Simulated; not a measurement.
# ScCuO2: one cell, many SCF starts, part 2 of 2

Is ScCuO2 magnetic at this level, in which order, and do all starts find it? Single-point runs from several starts follow. ScCuO2 is taken in the measured crystal structure (space group P6_3/mmc), 8 atoms in the cell. Source: COD entry 4000157, which need not be the ambient phase.

DFT PBE+U, PAW, plane waves, scalar-relativistic; U − J = 4 eV on Cu d. The steps go on from the part before.

**7. Moments +- scaled by 0.65, plain SCF**

The input, input.yaml:

```yaml
crystal:
  lattice:
    - [3.21630108, 0.0, 0.0]
    - [-1.60815054, 2.78539844, 0.0]
    - [0.0, 0.0, 11.409]
  atoms:
    - { symbol: Cu, position: [0.33333333, 0.66666667, 0.25], spin: 0.65 }
    - { symbol: Cu, position: [0.66666667, 0.33333333, 0.75], spin: -0.65 }
    - { symbol: Sc, position: [0.0, 0.0, 0.0] }
    - { symbol: Sc, position: [0.0, 0.0, 0.5] }
    - { symbol: O, position: [0.33333333, 0.66666667, 0.08941] }
    - { symbol: O, position: [0.66666667, 0.33333333, 0.58941] }
    - { symbol: O, position: [0.33333333, 0.66666667, 0.41059] }
    - { symbol: O, position: [0.66666667, 0.33333333, 0.91059] }
magnetization:
  spin_polarized: true
hamiltonian:
  xc: pbe
  pseudopotentials: { kind: paw }
  hubbard: { sites: [{ species: Cu, l: d, u_eff: 4.0 }] }
basis:
  ecutwfc: 420
kpoints:
  mp_grid: { grid: [8, 8, 2] }
scf:
  occupations: { method: fermi_dirac, width: 0.1 }
  lower_state_search: "off"
output:
  forces: true
  stress: true
```

What it wrote, shortened:

```text
[... 28 lines as in an earlier run ...]
Starting moments: Σ|m| = 1.3 μB on 2 of 8 sites
Starting magnetic order: antiferromagnet; an inversion exchanges its spin sublattices: spin-degenerate at every k-point
[... 2 lines as in an earlier run ...]
[...]
SCF iter   1: F=—  HF=-19799.488323 eV  |F-HF|=—  |Δ(HF+E_count)|=         —  Δρ=4.96e-2 (↑4.96e-2 ↓4.96e-2)  dr2=2.33e0  dr2_m=1.57e0  M=-0.000 μB ∫|m|=0.183 μB  β_m=0.30  ethr=2.76e-3  ⟨swp⟩=1.0  Hψ=8791  notcnv=0
[...]
[... 1 line as in an earlier run ...]
[...]
spin-set hold released at iteration 8 (site moments contracting): the magnetisation degrees of freedom join the quasi-Newton model from the next iteration; the mixer history was flushed
[...]
SCF iter  17: F=-19799.663209 eV  HF=-19799.663209 eV  |F-HF|=5.20e-10  |Δ(HF+E_count)|=   1.06e-9  Δρ=4.33e-7 (↑4.01e-7 ↓4.33e-7)  dr2=4.47e-10  dr2_m=3.19e-12  M=0.000 μB ∫|m|=0.000 μB  ethr=1.38e-12  ⟨swp⟩=1.0  Hψ=5922  notcnv=0
WARN: the starting moments were not kept: the SCF closed with an absolute magnetisation of 1.5e-6 μB, where they sum to 1.3 μB in size (2 sites). That is at most 0.1 of that sum. Measured as dr2_m measures the in/out step, that magnetisation stands 4.5e-13 eV from none, at or under the [...]
SCF converged after 17 iterations
Magnetization: 0.0000 μB (42.0000 up, 42.0000 down)
Absolute magnetization: 0.0000 μB (∫|ρ↑−ρ↓|, with the PAW one-centre terms)
Spin contamination: 0.0000 ħ² per cell (⟨S²⟩ above its minimum at these occupations)
[...]
Free energy (F): -19799.663209 eV
[...]
E sigma→0 (E₀):  -19799.663208 eV
Entropy (-TS):   -0.000000 eV (-0.000 meV/atom)
Fermi energy:    10.334216 eV
[... 32 lines left out: energy terms, forces, stress ...]
Occupation matrices written to <dir>
```

Wall time 13 s (2 threads of an x86-64 CPU, shared host); peak memory 0.6 GiB.

Nothing new: the 17 iterations lead to the state found in step 2 (non-magnetic).

**8. A moment on one site alone, plain SCF**

input.yaml: that of step 7 with these lines changed.

```diff
@@ -6,4 +6,4 @@
   atoms:
-    - { symbol: Cu, position: [0.33333333, 0.66666667, 0.25], spin: 0.65 }
-    - { symbol: Cu, position: [0.66666667, 0.33333333, 0.75], spin: -0.65 }
+    - { symbol: Cu, position: [0.33333333, 0.66666667, 0.25] }
+    - { symbol: Cu, position: [0.66666667, 0.33333333, 0.75], spin: 1.0 }
     - { symbol: Sc, position: [0.0, 0.0, 0.0] }
```

What it wrote, shortened:

```text
[... 18 lines as in an earlier run ...]
Magnetic group: BNS 187.209 (UNI 1439), of the structure as read, at distance tolerance 4.7e-5 Å
[... 9 lines as in an earlier run ...]
Starting moments: Σ|m| = 1 μB on 1 of 8 sites
[... 2 lines as in an earlier run ...]
[...]
SCF iter   1: F=—  HF=-19799.428088 eV  |F-HF|=—  |Δ(HF+E_count)|=         —  Δρ=6.12e-2 (↑4.22e-2 ↓6.12e-2)  dr2=2.34e0  dr2_m=1.86e0  M=0.000 μB ∫|m|=0.158 μB  β_m=0.30  ethr=2.77e-3  ⟨swp⟩=1.0  Hψ=8642  notcnv=0
[...]
[... 1 line as in an earlier run ...]
[...]
spin-set hold released at iteration 8 (site moments contracting): the magnetisation degrees of freedom join the quasi-Newton model from the next iteration; the mixer history was flushed
[...]
SCF iter  17: F=-19799.663209 eV  HF=-19799.663209 eV  |F-HF|=2.58e-10  |Δ(HF+E_count)|=   4.57e-9  Δρ=7.73e-7 (↑7.37e-7 ↓7.73e-7)  dr2=1.88e-9  dr2_m=1.69e-11  M=0.000 μB ∫|m|=0.000 μB  ethr=4.79e-11  ⟨swp⟩=2.0  Hψ=5842  notcnv=0
WARN: the starting moments were not kept: the SCF closed with an absolute magnetisation of 4.9e-6 μB, where they sum to 1 μB in size (1 site). That is at most 0.1 of that sum. Measured as dr2_m measures the in/out step, that magnetisation stands 6.2e-12 eV from none, at or under the [...]
SCF converged after 17 iterations
Magnetization: 0.0000 μB (42.0000 up, 42.0000 down)
Absolute magnetization: 0.0000 μB (∫|ρ↑−ρ↓|, with the PAW one-centre terms)
Spin contamination: 0.0000 ħ² per cell (⟨S²⟩ above its minimum at these occupations)
[...]
Free energy (F): -19799.663209 eV
[...]
E sigma→0 (E₀):  -19799.663208 eV
Entropy (-TS):   -0.000000 eV (-0.000 meV/atom)
Fermi energy:    10.334206 eV
[... 32 lines left out: energy terms, forces, stress ...]
Occupation matrices written to <dir>
```

It took 14 s on 2 threads of an x86-64 CPU, shared host; peak memory 0.6 GiB.

This is the state of step 2 again (non-magnetic), after 17 iterations.

**9. Parallel moments, Broyden mixing, no switch to direct minimisation**

input.yaml: that of step 8 with these lines changed.

```diff
@@ -6,3 +6,3 @@
   atoms:
-    - { symbol: Cu, position: [0.33333333, 0.66666667, 0.25] }
+    - { symbol: Cu, position: [0.33333333, 0.66666667, 0.25], spin: 1.0 }
     - { symbol: Cu, position: [0.66666667, 0.33333333, 0.75], spin: 1.0 }
@@ -27,2 +27,4 @@
   lower_state_search: "off"
+  algorithm: density_mixing
+  mixing: { algorithm: broyden, beta: 0.3 }
 output:
```

What it wrote, shortened:

```text
[... 28 lines as in an earlier run ...]
Starting moments: Σ|m| = 2 μB on 2 of 8 sites
[... 3 lines as in an earlier run ...]
SCF iter   1: F=—  HF=-19799.150319 eV  |F-HF|=—  |Δ(HF+E_count)|=         —  Δρ=8.18e-2 (↑5.26e-2 ↓8.18e-2)  dr2=2.28e0  dr2_m=3.72e0  M=0.000 μB ∫|m|=0.314 μB  β_m=0.30  ethr=2.70e-3  ⟨swp⟩=1.0  Hψ=8819  notcnv=0
[... 2 lines as in an earlier run ...]
[...]
spin-set hold released at iteration 8 (site moments contracting): the magnetisation degrees of freedom join the quasi-Newton model from the next iteration; the mixer history was flushed
[...]
SCF iter  17: F=-19799.663209 eV  HF=-19799.663209 eV  |F-HF|=3.17e-9  |Δ(HF+E_count)|=   7.59e-9  Δρ=1.77e-6 (↑1.77e-6 ↓1.50e-6)  dr2=6.98e-9  dr2_m=3.11e-11  M=0.000 μB ∫|m|=0.000 μB  ethr=2.06e-12  ⟨swp⟩=1.0  Hψ=5945  notcnv=0
WARN: the starting moments were not kept: the SCF closed with an absolute magnetisation of 7.7e-6 μB, where they sum to 2 μB in size (2 sites). That is at most 0.1 of that sum. Measured as dr2_m measures the in/out step, that magnetisation stands 1.1e-11 eV from none, at or under the [...]
this state was not tested for a lower state beside it, because the mixer in use, unlike msr1, does not test its closes by its own steps (another_mixer; see scf.mixing.algorithm and scf.lower_state_search)
SCF converged after 17 iterations
Magnetization: 0.0000 μB (42.0000 up, 42.0000 down)
Absolute magnetization: 0.0000 μB (∫|ρ↑−ρ↓|, with the PAW one-centre terms)
Spin contamination: 0.0000 ħ² per cell (⟨S²⟩ above its minimum at these occupations)
[...]
Free energy (F): -19799.663209 eV
[...]
E sigma→0 (E₀):  -19799.663208 eV
Entropy (-TS):   -0.000000 eV (-0.000 meV/atom)
Fermi energy:    10.334234 eV
[... 32 lines left out: energy terms, forces, stress ...]
Occupation matrices written to <dir>
```

It took 9.3 s on 2 threads of an x86-64 CPU, shared host; peak memory 0.64 GiB.

The run ends in the same state as step 2 (non-magnetic); it took 17 iterations.

**10. Parallel moments, spin not held back in the first iterations, no switch to direct minimisation**

input.yaml: that of step 9 with these lines changed.

```diff
@@ -28,3 +28,3 @@
   algorithm: density_mixing
-  mixing: { algorithm: broyden, beta: 0.3 }
+  mixing: { spin_hold: "off" }
 output:
```

What it wrote, shortened:

```text
[... 28 lines as in an earlier run ...]
Starting moments: Σ|m| = 2 μB on 2 of 8 sites
[... 3 lines as in an earlier run ...]
SCF iter   1: F=—  HF=-19799.150319 eV  |F-HF|=—  |Δ(HF+E_count)|=         —  Δρ=8.18e-2 (↑5.26e-2 ↓8.18e-2)  dr2=2.28e0  dr2_m=3.72e0  M=0.000 μB ∫|m|=0.314 μB  β_m=0.30  ethr=2.70e-3  ⟨swp⟩=1.0  Hψ=8819  notcnv=0
[... 2 lines as in an earlier run ...]
[...]
SCF iter  12: F=-19799.663209 eV  HF=-19799.663209 eV  |F-HF|=4.13e-9  |Δ(HF+E_count)|=   4.59e-9  Δρ=1.34e-6 (↑1.03e-6 ↓1.34e-6)  dr2=3.77e-9  dr2_m=2.74e-11  M=-0.000 μB ∫|m|=0.000 μB  ethr=6.92e-12  ⟨swp⟩=1.0  Hψ=5552  notcnv=0
WARN: the starting moments were not kept: the SCF closed with an absolute magnetisation of 6.6e-6 μB, where they sum to 2 μB in size (2 sites). That is at most 0.1 of that sum. Measured as dr2_m measures the in/out step, that magnetisation stands 1.4e-11 eV from none, at or under the [...]
SCF converged after 12 iterations
Magnetization: -0.0000 μB (42.0000 up, 42.0000 down)
Absolute magnetization: 0.0000 μB (∫|ρ↑−ρ↓|, with the PAW one-centre terms)
Spin contamination: 0.0000 ħ² per cell (⟨S²⟩ above its minimum at these occupations)
[...]
Free energy (F): -19799.663209 eV
[...]
E sigma→0 (E₀):  -19799.663208 eV
Entropy (-TS):   -0.000000 eV (-0.000 meV/atom)
Fermi energy:    10.334237 eV
[... 32 lines left out: energy terms, forces, stress ...]
Occupation matrices written to <dir>
```

Wall time 7.8 s (2 threads of an x86-64 CPU, shared host); peak memory 0.64 GiB.

Nothing new: the 12 iterations lead to the state found in step 2 (non-magnetic).

**11. The runs side by side**

| step | iterations | state | moments of Cu1 Cu2 (μB) | total (μB) | gap (eV) | pressure (GPa) | above lowest (meV/atom) |
| --- | --- | --- | --- | --- | --- | --- | --- |
| 2 | 16 | 1 | 0.00 0.00 | 0.00 | 3.00 | 3.6 | 0.0 |
| 3 | 17 | 1 | 0.00 0.00 | 0.00 | 3.00 | 3.6 | 0.0 |
| 4 | 10 | 1 | 0.00 0.00 | 0.00 | 3.00 | 3.6 | 0.0 |
| 5 | 13 | 1 | 0.00 0.00 | 0.00 | 3.00 | 3.6 | 0.0 |
| 6 | 16 | 1 | 0.00 0.00 | 0.00 | 3.00 | 3.6 | 0.0 |
| 7 | 17 | 1 | 0.00 0.00 | 0.00 | 3.00 | 3.6 | 0.0 |
| 8 | 17 | 1 | 0.00 0.00 | 0.00 | 3.00 | 3.6 | 0.0 |
| 9 | 17 | 1 | 0.00 0.00 | 0.00 | 3.00 | 3.6 | 0.0 |
| 10 | 12 | 1 | 0.00 0.00 | 0.00 | 3.00 | 3.6 | 0.0 |

States are numbered from the lowest. Starts by step: 2 parallel moments, plain SCF; 3 opposed moments +-, plain SCF; 4 no spin polarisation; 5 spin on, no moments given (the program may seed its own), plain SCF; 6 parallel moments scaled by 0.2, plain SCF; 7 moments +- scaled by 0.65, plain SCF; 8 a moment on one site alone, plain SCF; 9 parallel moments, Broyden mixing, no switch to direct minimisation; 10 parallel moments, spin not held back in the first iterations, no switch to direct minimisation.

The 9 runs of this session took 85 s in all, from 4.1 s to 14 s each.

Decimal logarithm of the largest residual (eV) by iteration, counted through all cycles of a run (7 of the 9 runs):

| iteration | step 2 | step 3 | step 4 | step 5 | step 6 | step 7 | step 8 |
| --- | --- | --- | --- | --- | --- | --- | --- |
| 1 | 0.6 | 0.6 | 0.4 | 0.4 | 0.4 | 0.4 | 0.4 |
| 2 | 0.3 | 0.3 | 0.0 | 0.0 | -0.1 | -0.1 | 0.0 |
| 3 | 0.0 | 0.0 | -0.5 | -0.1 | -0.5 | -0.4 | -0.3 |
| 4 | -0.3 | -0.3 | -1.3 | -0.3 | -1.4 | -0.6 | -0.6 |
| 5 | -0.5 | -0.5 | -2.0 | -0.6 | -1.9 | -0.9 | -0.8 |
| 7 | -1.1 | -1.1 | -3.4 | -2.2 | -2.5 | -1.4 | -1.4 |
| 8 | -1.3 | -1.3 | -4.9 | -2.6 | -2.7 | -1.7 | -1.6 |
| 10 | -2.9 | -2.9 | -7.6 | -3.9 | -2.8 | -2.6 | -3.3 |
| 11 | -4.2 | -4.2 | - | -5.6 | -4.2 | -4.4 | -4.5 |
| 13 | -5.9 | -6.0 | - | -7.9 | -6.1 | -5.9 | -5.9 |
| 14 | -7.1 | -6.9 | - | - | -6.4 | -6.9 | -6.5 |
| 16 | -8.6 | -8.9 | - | - | -9.6 | -8.9 | -7.4 |
| 17 | - | -9.3 | - | - | - | -9.3 | -8.7 |

**12. What came out**

What follows sums up all 2 parts.

```
                      quantity                    value
               distinct states  1 from 9 converged runs
lowest state from plain starts             non-magnetic
                  total moment         0.00 μB per cell
             gap on the k-mesh                  3.00 eV
                      pressure                  3.6 GPa
                 largest force               0.311 eV/Å
```

What this shows: The 9 converged runs end in 1 distinct state. Spin polarisation gains nothing here: every starting moment dies out. These are lowest states among those tried, not proven ground states.
